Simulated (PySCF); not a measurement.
# IrH2⁺ (triplet): changing the method

What do other methods print for IrH2⁺ (triplet)?

The runs use PySCF 2.14.0; each script names its method and basis.

1 further run of the same task is left out (for a known fault of the program).

## 1. The starting structure

IrH2⁺ (triplet): 3 atoms, charge 1, spin multiplicity 3.

Bond lengths: Ir1–H2 1.543 Å, Ir1–H3 1.543 Å. Angles: H2–Ir1–H3 67.8°.

As a file:

```
Ir    0.00000    0.00000   -0.01320
H     0.86110    0.00000    1.26730
H    -0.86110    0.00000    1.26730
```

## 2. The run that the others are compared with

The input, input.py:

```python
from pyscf import gto, dft

mol = gto.M(
    atom='Ir 0 0 -0.0132; H 0.8611 0 1.2673; H -0.8611 0 1.2673',
    basis='jorge-dzp-dkh',
    charge=1,
    spin=2,
    verbose=4,
)
mf = dft.UKS(mol, xc='tpssh')
mf = mf.sfx2c1e()
mf.level_shift = 0.3
mf.kernel()
g = mf.nuc_grad_method()
g.grid_response = True
g.kernel()
mf.dip_moment()
print('orbital energies (hartree):', [e[max(0, n-3):n+3].round(4) for e, n in zip(mf.mo_energy, mol.nelec)])
```

Command:

```console
> OMP_NUM_THREADS=1 python input.py
```

The log of the run:

```text
PySCF version 2.14.0

[INPUT] verbose = 4
[INPUT] num. atoms = 3
[INPUT] num. electrons = 78
[INPUT] charge = 1
[INPUT] spin (= nelec alpha-beta = 2S) = 2
[INPUT] symmetry False subgroup None
[INPUT] Mole.unit = angstrom
[INPUT] Symbol           X                Y                Z      unit          X                Y                Z       unit  Magmom
[INPUT]  1 Ir     0.000000000000   0.000000000000  -0.013200000000 AA    0.000000000000   0.000000000000  -0.024944384844 Bohr   0.0
[INPUT]  2 H      0.861100000000   0.000000000000   1.267300000000 AA    1.627243165863   0.000000000000   2.394849917661 Bohr   0.0
[INPUT]  3 H     -0.861100000000   0.000000000000   1.267300000000 AA   -1.627243165863   0.000000000000   2.394849917661 Bohr   0.0

nuclear repulsion = 53.1185047896698
number of shells = 26
number of NR pGTOs = 153
number of NR cGTOs = 70
basis = jorge-dzp-dkh
ecp = {}

******** <class 'pyscf.x2c.sfx2c1e.sfX2C1eUKS'> ********
method = sfX2C1eUKS
initial guess = minao
damping factor = 0
level_shift factor = 0.3
DIIS = <class 'pyscf.scf.diis.CDIIS'>
diis_start_cycle = 1
diis_space = 8
diis_damp = 0
SCF conv_tol = 1e-09
SCF conv_tol_grad = None
SCF max_cycles = 50
direct_scf = True
direct_scf_tol = 1e-13
number electrons alpha = 40  beta = 38
XC library pyscf.dft.libxc version 7.0.0
    S. Lehtola, C. Steigemann, M. J.T. Oliveira, and M. A.L. Marques.,  SoftwareX 7, 1–5 (2018)
XC functionals = tpssh
    V. N. Staroverov, G. E. Scuseria, J. Tao, and J. P. Perdew.,  J. Chem. Phys. 119, 12129 (2003)
radial grids:
    Treutler-Ahlrichs [JCP 102, 346 (1995); DOI:10.1063/1.469408] (M4) radial grids

becke partition: Becke, JCP 88, 2547 (1988); DOI:10.1063/1.454033
pruning grids: <function nwchem_prune>
grids dens level: 3
symmetrized grids: False
atomic radii adjust function: <function treutler_atomic_radii_adjust>
small_rho_cutoff = 0

******** <class 'pyscf.x2c.sfx2c1e.SpinFreeX2CHelper'> ********
approx = 1e
xuncontract = 1
Set gradient conv threshold to 3.16228e-05
tot grids = 43928
init E= -17649.4393765563
[... the frontier-level lines of each cycle are left out ...]

cycle= 1 E= -17692.0500044292  delta_E= -42.6  |g|= 0.71  |ddm|= 1.93
cycle= 2 E= -17692.0985270361  delta_E= -0.0485  |g|= 0.549  |ddm|= 1.08
cycle= 3 E= -17692.1843828749  delta_E= -0.0859  |g|= 0.076  |ddm|= 0.359
cycle= 4 E= -17692.1891519241  delta_E= -0.00477  |g|= 0.0349  |ddm|= 0.138
cycle= 5 E= -17692.1903616955  delta_E= -0.00121  |g|= 0.0175  |ddm|= 0.0973
cycle= 6 E= -17692.1907964719  delta_E= -0.000435  |g|= 0.00819  |ddm|= 0.0589
cycle= 7 E= -17692.1909694594  delta_E= -0.000173  |g|= 0.00531  |ddm|= 0.0386
cycle= 8 E= -17692.1910376571  delta_E= -6.82e-05  |g|= 0.00313  |ddm|= 0.0207
cycle= 9 E= -17692.1910638379  delta_E= -2.62e-05  |g|= 0.00193  |ddm|= 0.0124
cycle= 10 E= -17692.1910734669  delta_E= -9.63e-06  |g|= 0.00122  |ddm|= 0.00714
[... 11 lines of further cycles left out ...]
cycle= 22 E= -17692.1910885817  delta_E= -7.2e-08  |g|= 0.000183  |ddm|= 0.000713
cycle= 23 E= -17692.1910886248  delta_E= -4.31e-08  |g|= 0.000143  |ddm|= 0.000543
cycle= 24 E= -17692.1910886508  delta_E= -2.6e-08  |g|= 0.000113  |ddm|= 0.000428
cycle= 25 E= -17692.1910886663  delta_E= -1.55e-08  |g|= 8.49e-05  |ddm|= 0.000325
cycle= 26 E= -17692.1910886754  delta_E= -9.05e-09  |g|= 6.33e-05  |ddm|= 0.000245
cycle= 27 E= -17692.1910886807  delta_E= -5.3e-09  |g|= 4.88e-05  |ddm|= 0.000189
cycle= 28 E= -17692.1910886838  delta_E= -3.14e-09  |g|= 3.72e-05  |ddm|= 0.000145
cycle= 29 E= -17692.1910886857  delta_E= -1.9e-09  |g|= 2.85e-05  |ddm|= 0.000111
cycle= 30 E= -17692.1910886868  delta_E= -1.13e-09  |g|= 2.15e-05  |ddm|= 8.54e-05
cycle= 31 E= -17692.1910886875  delta_E= -6.98e-10  |g|= 1.69e-05  |ddm|= 6.7e-05
Extra cycle  E= -17692.1910886882  delta_E= -7.24e-10  |g|= 1.29e-05  |ddm|= 0.000112
converged SCF energy = -17692.1910886882  <S^2> = 2.005979  2S+1 = 3.0039833

******** <class 'pyscf.grad.uks.Gradients'> for <class 'pyscf.x2c.sfx2c1e.sfX2C1eUKS'> ********
unit = Eh/Bohr
grid_response = True
--------------- sfX2C1eUKS gradients ---------------
         x                y                z
0 Ir     0.0000000001    -0.0000000000    -0.1640510261
1 H     0.0483111559    -0.0000000000     0.0820255131
2 H    -0.0483111560     0.0000000000     0.0820255130
----------------------------------------------
Dipole moment(X, Y, Z, Debye): -0.00000,  0.00000, -0.19423
orbital energies (hartree): [array([-0.581 , -0.5731, -0.5641, -0.3252, -0.3016, -0.1857]), array([-0.6444, -0.5446, -0.5381, -0.4512, -0.4481, -0.314 ])]
```

Wall time 26 s (1 thread of Intel Xeon Platinum 8375C at 2.90GHz, shared host); peak memory 0.36 GiB.

It gives: E(SCF) = -17692.191089 Eh, ⟨S²⟩ = 2.006.

The dipole of an ion depends on the origin. No search for the lowest state was made; open d or f shells can end in a higher solution. The triplet is typed in the script; nothing here shows that it is the ground state.

## 3. Population analysis

Edit 1 changes step after the SCF: gradient → analyze.

Changes to input.py since step 2:

```diff
@@ -13,6 +13,3 @@
 mf.kernel()
-g = mf.nuc_grad_method()
-g.grid_response = True
-g.kernel()
-mf.dip_moment()
+mf.analyze()
 print('orbital energies (hartree):', [e[max(0, n-3):n+3].round(4) for e, n in zip(mf.mo_energy, mol.nelec)])
```

Command:

```console
> OMP_NUM_THREADS=1 python input.py
```

The log of the run:

```text
PySCF version 2.14.0

[INPUT] verbose = 4
[INPUT] num. atoms = 3
[INPUT] num. electrons = 78
[INPUT] charge = 1
[INPUT] spin (= nelec alpha-beta = 2S) = 2
[INPUT] symmetry False subgroup None
[INPUT] Mole.unit = angstrom
[INPUT] Symbol           X                Y                Z      unit          X                Y                Z       unit  Magmom
[INPUT]  1 Ir     0.000000000000   0.000000000000  -0.013200000000 AA    0.000000000000   0.000000000000  -0.024944384844 Bohr   0.0
[INPUT]  2 H      0.861100000000   0.000000000000   1.267300000000 AA    1.627243165863   0.000000000000   2.394849917661 Bohr   0.0
[INPUT]  3 H     -0.861100000000   0.000000000000   1.267300000000 AA   -1.627243165863   0.000000000000   2.394849917661 Bohr   0.0

nuclear repulsion = 53.1185047896698
number of shells = 26
number of NR pGTOs = 153
number of NR cGTOs = 70
basis = jorge-dzp-dkh
ecp = {}

******** <class 'pyscf.x2c.sfx2c1e.sfX2C1eUKS'> ********
method = sfX2C1eUKS
initial guess = minao
damping factor = 0
level_shift factor = 0.3
DIIS = <class 'pyscf.scf.diis.CDIIS'>
diis_start_cycle = 1
diis_space = 8
diis_damp = 0
SCF conv_tol = 1e-09
SCF conv_tol_grad = None
SCF max_cycles = 50
direct_scf = True
direct_scf_tol = 1e-13
number electrons alpha = 40  beta = 38
XC library pyscf.dft.libxc version 7.0.0
    S. Lehtola, C. Steigemann, M. J.T. Oliveira, and M. A.L. Marques.,  SoftwareX 7, 1–5 (2018)
XC functionals = tpssh
    V. N. Staroverov, G. E. Scuseria, J. Tao, and J. P. Perdew.,  J. Chem. Phys. 119, 12129 (2003)
radial grids:
    Treutler-Ahlrichs [JCP 102, 346 (1995); DOI:10.1063/1.469408] (M4) radial grids

becke partition: Becke, JCP 88, 2547 (1988); DOI:10.1063/1.454033
pruning grids: <function nwchem_prune>
grids dens level: 3
symmetrized grids: False
atomic radii adjust function: <function treutler_atomic_radii_adjust>
small_rho_cutoff = 0

******** <class 'pyscf.x2c.sfx2c1e.SpinFreeX2CHelper'> ********
approx = 1e
xuncontract = 1
Set gradient conv threshold to 3.16228e-05
tot grids = 43928
init E= -17649.4393765563
[... the frontier-level lines of each cycle are left out ...]

cycle= 1 E= -17692.0500044292  delta_E= -42.6  |g|= 0.71  |ddm|= 1.93
cycle= 2 E= -17692.0985270361  delta_E= -0.0485  |g|= 0.549  |ddm|= 1.08
cycle= 3 E= -17692.1843828749  delta_E= -0.0859  |g|= 0.076  |ddm|= 0.359
cycle= 4 E= -17692.1891519241  delta_E= -0.00477  |g|= 0.0349  |ddm|= 0.138
cycle= 5 E= -17692.1903616955  delta_E= -0.00121  |g|= 0.0175  |ddm|= 0.0973
cycle= 6 E= -17692.1907964719  delta_E= -0.000435  |g|= 0.00819  |ddm|= 0.0589
cycle= 7 E= -17692.1909694594  delta_E= -0.000173  |g|= 0.00531  |ddm|= 0.0386
cycle= 8 E= -17692.1910376571  delta_E= -6.82e-05  |g|= 0.00313  |ddm|= 0.0207
cycle= 9 E= -17692.1910638379  delta_E= -2.62e-05  |g|= 0.00193  |ddm|= 0.0124
cycle= 10 E= -17692.1910734669  delta_E= -9.63e-06  |g|= 0.00122  |ddm|= 0.00714
[... 11 lines of further cycles left out ...]
cycle= 22 E= -17692.1910885817  delta_E= -7.2e-08  |g|= 0.000183  |ddm|= 0.000713
cycle= 23 E= -17692.1910886248  delta_E= -4.31e-08  |g|= 0.000143  |ddm|= 0.000543
cycle= 24 E= -17692.1910886508  delta_E= -2.6e-08  |g|= 0.000113  |ddm|= 0.000428
cycle= 25 E= -17692.1910886663  delta_E= -1.55e-08  |g|= 8.49e-05  |ddm|= 0.000325
cycle= 26 E= -17692.1910886754  delta_E= -9.05e-09  |g|= 6.33e-05  |ddm|= 0.000245
cycle= 27 E= -17692.1910886807  delta_E= -5.3e-09  |g|= 4.88e-05  |ddm|= 0.000189
cycle= 28 E= -17692.1910886838  delta_E= -3.14e-09  |g|= 3.72e-05  |ddm|= 0.000145
cycle= 29 E= -17692.1910886857  delta_E= -1.9e-09  |g|= 2.85e-05  |ddm|= 0.000111
cycle= 30 E= -17692.1910886868  delta_E= -1.13e-09  |g|= 2.15e-05  |ddm|= 8.54e-05
cycle= 31 E= -17692.1910886875  delta_E= -6.98e-10  |g|= 1.69e-05  |ddm|= 6.7e-05
Extra cycle  E= -17692.1910886882  delta_E= -7.24e-10  |g|= 1.29e-05  |ddm|= 0.000112
converged SCF energy = -17692.1910886882  <S^2> = 2.005979  2S+1 = 3.0039833
**** SCF Summaries ****
Total Energy =                      -17692.191088688243326
Nuclear Repulsion Energy =              53.118504789669807
One-electron Energy =               -24380.807889030584192
Two-electron Energy =                 6635.498295552673881
Two-electron Coulomb Energy =         6993.538943420682699
DFT Exchange-Correlation Energy =     -358.040647868008705
**** MO energy ****
                             alpha | beta                alpha | beta
MO #1   energy= -2782.96310471074  | -2782.96329399342  occ= 1 | 1
MO #2   energy= -486.913521333887  | -486.912153960793  occ= 1 | 1
MO #3   energy= -408.034661951576  | -408.034258127588  occ= 1 | 1
MO #4   energy= -408.026761629014  | -408.026081387062  occ= 1 | 1
MO #5   energy= -408.017908489815  | -408.016793011017  occ= 1 | 1
MO #6   energy= -115.572005446486  | -115.571554535708  occ= 1 | 1
MO #7   energy= -94.4343934602012  | -94.4336895523177  occ= 1 | 1
MO #8   energy= -94.4325457186013  | -94.4320185019971  occ= 1 | 1
MO #9   energy= -94.4302703035945  | -94.4299705880103  occ= 1 | 1
MO #10  energy= -76.6290924964329  | -76.6274068456471  occ= 1 | 1
MO #11  energy= -76.6288680482515  | -76.6273845481681  occ= 1 | 1
MO #12  energy= -76.6284502742487  | -76.6271823593444  occ= 1 | 1
MO #13  energy= -76.627771799628   | -76.627173266022   occ= 1 | 1
MO #14  energy= -76.6276348033328  | -76.6270223112761  occ= 1 | 1
MO #15  energy= -25.3263592442445  | -25.3228313084123  occ= 1 | 1
MO #16  energy= -18.5920243364071  | -18.5882509352816  occ= 1 | 1
MO #17  energy= -18.5909924587863  | -18.5880568438337  occ= 1 | 1
MO #18  energy= -18.5908485687926  | -18.5876359170418  occ= 1 | 1
MO #19  energy= -10.5690189604232  | -10.5628040245387  occ= 1 | 1
MO #20  energy= -10.567391958863   | -10.5623041422143  occ= 1 | 1
MO #21  energy= -10.5616777508836  | -10.5590566622786  occ= 1 | 1
MO #22  energy= -10.5597406368973  | -10.5582497302766  occ= 1 | 1
MO #23  energy= -10.5584419049565  | -10.555953397472   occ= 1 | 1
MO #24  energy= -4.17199713422024  | -4.1424650730133   occ= 1 | 1
MO #25  energy= -3.13322283317332  | -3.12443842967848  occ= 1 | 1
MO #26  energy= -3.13051323071651  | -3.12394551570476  occ= 1 | 1
MO #27  energy= -3.12668633064028  | -3.12115713924006  occ= 1 | 1
MO #28  energy= -3.12592383280707  | -3.12104638505945  occ= 1 | 1
MO #29  energy= -3.12400329625779  | -3.11867235418965  occ= 1 | 1
MO #30  energy= -3.12174296594478  | -3.11802573645509  occ= 1 | 1
MO #31  energy= -3.12166666627633  | -3.11787220238681  occ= 1 | 1
MO #32  energy= -2.35242846505649  | -2.31673776955179  occ= 1 | 1
MO #33  energy= -2.34339268684434  | -2.30038129639059  occ= 1 | 1
MO #34  energy= -2.34122000297059  | -2.2881598934938   occ= 1 | 1
MO #35  energy= -0.695043468503565 | -0.687181337732327 occ= 1 | 1
MO #36  energy= -0.659279026773356 | -0.644447195049438 occ= 1 | 1
MO #37  energy= -0.600063253828709 | -0.544552370519999 occ= 1 | 1
MO #38  energy= -0.580981824521833 | -0.538072295432907 occ= 1 | 1
MO #39  energy= -0.573065624350971 | -0.451198817934274 occ= 1 | 0
MO #40  energy= -0.564113924688924 | -0.44814788536577  occ= 1 | 0
MO #41  energy= -0.325183227389183 | -0.313958745642079 occ= 0 | 0
MO #42  energy= -0.301587556687099 | -0.291889041460379 occ= 0 | 0
MO #43  energy= -0.185713552443274 | -0.169261328347408 occ= 0 | 0
MO #44  energy= -0.121959683311775 | -0.112759271458401 occ= 0 | 0
MO #45  energy= -0.101454227880506 | -0.0941212574628203 occ= 0 | 0
MO #46  energy= -0.0722940850285525 | -0.0653442978027954 occ= 0 | 0
MO #47  energy= 0.242904896881162  | 0.244802704986316  occ= 0 | 0
MO #48  energy= 0.362783423246847  | 0.362880948698838  occ= 0 | 0
MO #49  energy= 0.666550725412831  | 0.69303007848703   occ= 0 | 0
MO #50  energy= 0.684463474220256  | 0.704353979730366  occ= 0 | 0
MO #51  energy= 0.703661004689333  | 0.720206564342012  occ= 0 | 0
MO #52  energy= 0.715816463156619  | 0.735223819722925  occ= 0 | 0
MO #53  energy= 0.722476560942682  | 0.780659770450153  occ= 0 | 0
MO #54  energy= 0.867099540230128  | 0.890656653346441  occ= 0 | 0
MO #55  energy= 0.905075711537491  | 0.926723472226521  occ= 0 | 0
MO #56  energy= 0.923426692626713  | 0.967268648383571  occ= 0 | 0
MO #57  energy= 1.00025167691012   | 1.01392990344171   occ= 0 | 0
MO #58  energy= 1.01710271786702   | 1.09485316803755   occ= 0 | 0
MO #59  energy= 1.0543352631938    | 1.11261318824655   occ= 0 | 0
MO #60  energy= 1.06021190554395   | 1.16251122622839   occ= 0 | 0
MO #61  energy= 1.08309748144424   | 1.16822776867033   occ= 0 | 0
MO #62  energy= 1.18431025143043   | 1.20865461619129   occ= 0 | 0
MO #63  energy= 1.23436827505988   | 1.26624536651499   occ= 0 | 0
MO #64  energy= 1.50838323405258   | 1.53142434768303   occ= 0 | 0
MO #65  energy= 1.52963978526737   | 1.53507995891671   occ= 0 | 0
MO #66  energy= 1.62094131339589   | 1.63316207283507   occ= 0 | 0
MO #67  energy= 1.64344354756377   | 1.65986100414566   occ= 0 | 0
MO #68  energy= 2.37251967633062   | 2.38274862560272   occ= 0 | 0
MO #69  energy= 2.41148682457642   | 2.42426978355113   occ= 0 | 0
MO #70  energy= 3455.45349191392   | 3455.45383941183   occ= 0 | 0

To work with the spin densities directly, `use mulliken_meta_spin()` only printing them here.

 ** Mulliken spin pop alpha/beta on meta-lowdin orthogonal AOs **
 ** Mulliken Spin Density (per AO)  **
spin_pop of  0 Ir 1s        0.00000
spin_pop of  0 Ir 2s        0.00000
spin_pop of  0 Ir 3s        0.00000
spin_pop of  0 Ir 4s        0.00000
spin_pop of  0 Ir 5s        0.00014
spin_pop of  0 Ir 6s        0.32691
spin_pop of  0 Ir 7s        0.00952
spin_pop of  0 Ir 8s        0.00742
spin_pop of  0 Ir 2px      -0.00000
spin_pop of  0 Ir 2py      -0.00000
spin_pop of  0 Ir 2pz      -0.00000
spin_pop of  0 Ir 3px      -0.00000
spin_pop of  0 Ir 3py      -0.00000
spin_pop of  0 Ir 3pz      -0.00000
spin_pop of  0 Ir 4px      -0.00000
spin_pop of  0 Ir 4py      -0.00001
spin_pop of  0 Ir 4pz      -0.00000
spin_pop of  0 Ir 5px      -0.00086
spin_pop of  0 Ir 5py      -0.00189
spin_pop of  0 Ir 5pz      -0.00030
spin_pop of  0 Ir 6px       0.00056
spin_pop of  0 Ir 6py       0.00104
spin_pop of  0 Ir 6pz       0.00052
spin_pop of  0 Ir 7px       0.00038
spin_pop of  0 Ir 7py       0.00088
spin_pop of  0 Ir 7pz       0.00033
spin_pop of  0 Ir 3dxy      0.00000
spin_pop of  0 Ir 3dyz      0.00000
spin_pop of  0 Ir 3dz^2     0.00000
spin_pop of  0 Ir 3dxz      0.00000
spin_pop of  0 Ir 3dx2-y2    0.00000
spin_pop of  0 Ir 4dxy      0.00036
spin_pop of  0 Ir 4dyz     -0.00000
spin_pop of  0 Ir 4dz^2     0.00016
spin_pop of  0 Ir 4dxz      0.00001
spin_pop of  0 Ir 4dx2-y2    0.00008
spin_pop of  0 Ir 5dxy      0.99920
spin_pop of  0 Ir 5dyz      0.00015
spin_pop of  0 Ir 5dz^2     0.44959
spin_pop of  0 Ir 5dxz      0.05250
spin_pop of  0 Ir 5dx2-y2    0.22868
spin_pop of  0 Ir 6dxy      0.00032
spin_pop of  0 Ir 6dyz     -0.00001
spin_pop of  0 Ir 6dz^2     0.00022
spin_pop of  0 Ir 6dxz      0.00001
spin_pop of  0 Ir 6dx2-y2    0.00021
spin_pop of  0 Ir 4f-3      0.00005
spin_pop of  0 Ir 4f-2      0.00003
spin_pop of  0 Ir 4f-1      0.00003
spin_pop of  0 Ir 4f+0      0.00003
spin_pop of  0 Ir 4f+1      0.00002
spin_pop of  0 Ir 4f+2      0.00001
spin_pop of  0 Ir 4f+3      0.00005
spin_pop of  0 Ir 5f-3     -0.00006
spin_pop of  0 Ir 5f-2     -0.00003
spin_pop of  0 Ir 5f-1     -0.00006
spin_pop of  0 Ir 5f+0     -0.00004
spin_pop of  0 Ir 5f+1     -0.00013
spin_pop of  0 Ir 5f+2     -0.00001
spin_pop of  0 Ir 5f+3     -0.00008
spin_pop of  1 H 1s       -0.03843
spin_pop of  1 H 2s        0.00053
spin_pop of  1 H 2px      -0.00011
spin_pop of  1 H 2py      -0.00001
spin_pop of  1 H 2pz       0.00004
spin_pop of  2 H 1s       -0.03843
spin_pop of  2 H 2s        0.00053
spin_pop of  2 H 2px      -0.00011
spin_pop of  2 H 2py      -0.00001
spin_pop of  2 H 2pz       0.00004
 ** Mulliken Spin Density (per atom)  **
spin density of  0 Ir =      2.07595
spin density of  1 H =     -0.03797
spin density of  2 H =     -0.03797
 ** Mulliken pop alpha/beta on meta-lowdin orthogonal AOs **
 ** Mulliken pop       alpha | beta **
pop of  0 Ir 1s        1.00000 | 1.00000
pop of  0 Ir 2s        0.99985 | 0.99985
pop of  0 Ir 3s        0.99991 | 0.99991
pop of  0 Ir 4s        0.99998 | 0.99998
pop of  0 Ir 5s        0.99990 | 0.99976
pop of  0 Ir 6s        0.53971 | 0.21280
pop of  0 Ir 7s        0.01787 | 0.00834
pop of  0 Ir 8s        0.01404 | 0.00662
pop of  0 Ir 2px       0.99996 | 0.99996
pop of  0 Ir 2py       0.99998 | 0.99998
pop of  0 Ir 2pz       0.99994 | 0.99994
pop of  0 Ir 3px       0.99989 | 0.99989
pop of  0 Ir 3py       0.99992 | 0.99992
pop of  0 Ir 3pz       0.99986 | 0.99987
pop of  0 Ir 4px       0.99953 | 0.99953
pop of  0 Ir 4py       0.99968 | 0.99968
pop of  0 Ir 4pz       0.99940 | 0.99940
pop of  0 Ir 5px       0.99351 | 0.99437
pop of  0 Ir 5py       0.99399 | 0.99588
pop of  0 Ir 5pz       0.99274 | 0.99304
pop of  0 Ir 6px       0.00387 | 0.00331
pop of  0 Ir 6py       0.00302 | 0.00198
pop of  0 Ir 6pz       0.00526 | 0.00474
pop of  0 Ir 7px       0.00280 | 0.00243
pop of  0 Ir 7py       0.00336 | 0.00248
pop of  0 Ir 7pz       0.00274 | 0.00241
pop of  0 Ir 3dxy      1.00000 | 1.00000
pop of  0 Ir 3dyz      1.00000 | 1.00000
pop of  0 Ir 3dz^2     1.00000 | 1.00000
pop of  0 Ir 3dxz      1.00000 | 1.00000
pop of  0 Ir 3dx2-y2    1.00000 | 1.00000
pop of  0 Ir 4dxy      0.99947 | 0.99910
pop of  0 Ir 4dyz      0.99946 | 0.99947
pop of  0 Ir 4dz^2     0.99940 | 0.99924
pop of  0 Ir 4dxz      0.99931 | 0.99930
pop of  0 Ir 4dx2-y2    0.99946 | 0.99938
pop of  0 Ir 5dxy      0.99960 | 0.00039
pop of  0 Ir 5dyz      0.99886 | 0.99871
pop of  0 Ir 5dz^2     0.90585 | 0.45625
pop of  0 Ir 5dxz      0.70455 | 0.65205
pop of  0 Ir 5dx2-y2    0.97685 | 0.74817
pop of  0 Ir 6dxy      0.00083 | 0.00051
pop of  0 Ir 6dyz      0.00130 | 0.00131
pop of  0 Ir 6dz^2     0.00139 | 0.00117
pop of  0 Ir 6dxz      0.00073 | 0.00073
pop of  0 Ir 6dx2-y2    0.00121 | 0.00100
pop of  0 Ir 4f-3      0.99995 | 0.99990
pop of  0 Ir 4f-2      0.99993 | 0.99990
pop of  0 Ir 4f-1      0.99994 | 0.99991
pop of  0 Ir 4f+0      0.99993 | 0.99989
pop of  0 Ir 4f+1      0.99989 | 0.99987
pop of  0 Ir 4f+2      0.99992 | 0.99991
pop of  0 Ir 4f+3      0.99995 | 0.99989
pop of  0 Ir 5f-3      0.00005 | 0.00011
pop of  0 Ir 5f-2      0.00006 | 0.00009
pop of  0 Ir 5f-1      0.00009 | 0.00015
pop of  0 Ir 5f+0      0.00009 | 0.00013
pop of  0 Ir 5f+1      0.00036 | 0.00049
pop of  0 Ir 5f+2      0.00020 | 0.00021
pop of  0 Ir 5f+3      0.00010 | 0.00018
pop of  1 H 1s        0.41429 | 0.45271
pop of  1 H 2s        0.00216 | 0.00163
pop of  1 H 2px       0.00128 | 0.00139
pop of  1 H 2py       0.00026 | 0.00027
pop of  1 H 2pz       0.00232 | 0.00228
pop of  2 H 1s        0.41429 | 0.45271
pop of  2 H 2s        0.00216 | 0.00163
pop of  2 H 2px       0.00128 | 0.00139
pop of  2 H 2py       0.00026 | 0.00027
pop of  2 H 2pz       0.00232 | 0.00228
In total            40.00000 | 38.00000
 ** Mulliken atomic charges   ( Nelec_alpha | Nelec_beta ) **
charge of  0Ir =      0.75717  (    39.15939     37.08344 )
charge of  1H =      0.12142  (     0.42030      0.45828 )
charge of  2H =      0.12142  (     0.42030      0.45828 )
Dipole moment(X, Y, Z, Debye): -0.00000,  0.00000, -0.19423
orbital energies (hartree): [array([-0.581 , -0.5731, -0.5641, -0.3252, -0.3016, -0.1857]), array([-0.6444, -0.5446, -0.5381, -0.4512, -0.4481, -0.314 ])]
```

Wall time 19 s (1 thread of Intel Xeon Platinum 8375C at 2.90GHz, shared host).

Outcome: E(SCF) = -17692.191089 Eh (no change), ⟨S²⟩ = 2.006.

(Part 1 of 2 ends here.)
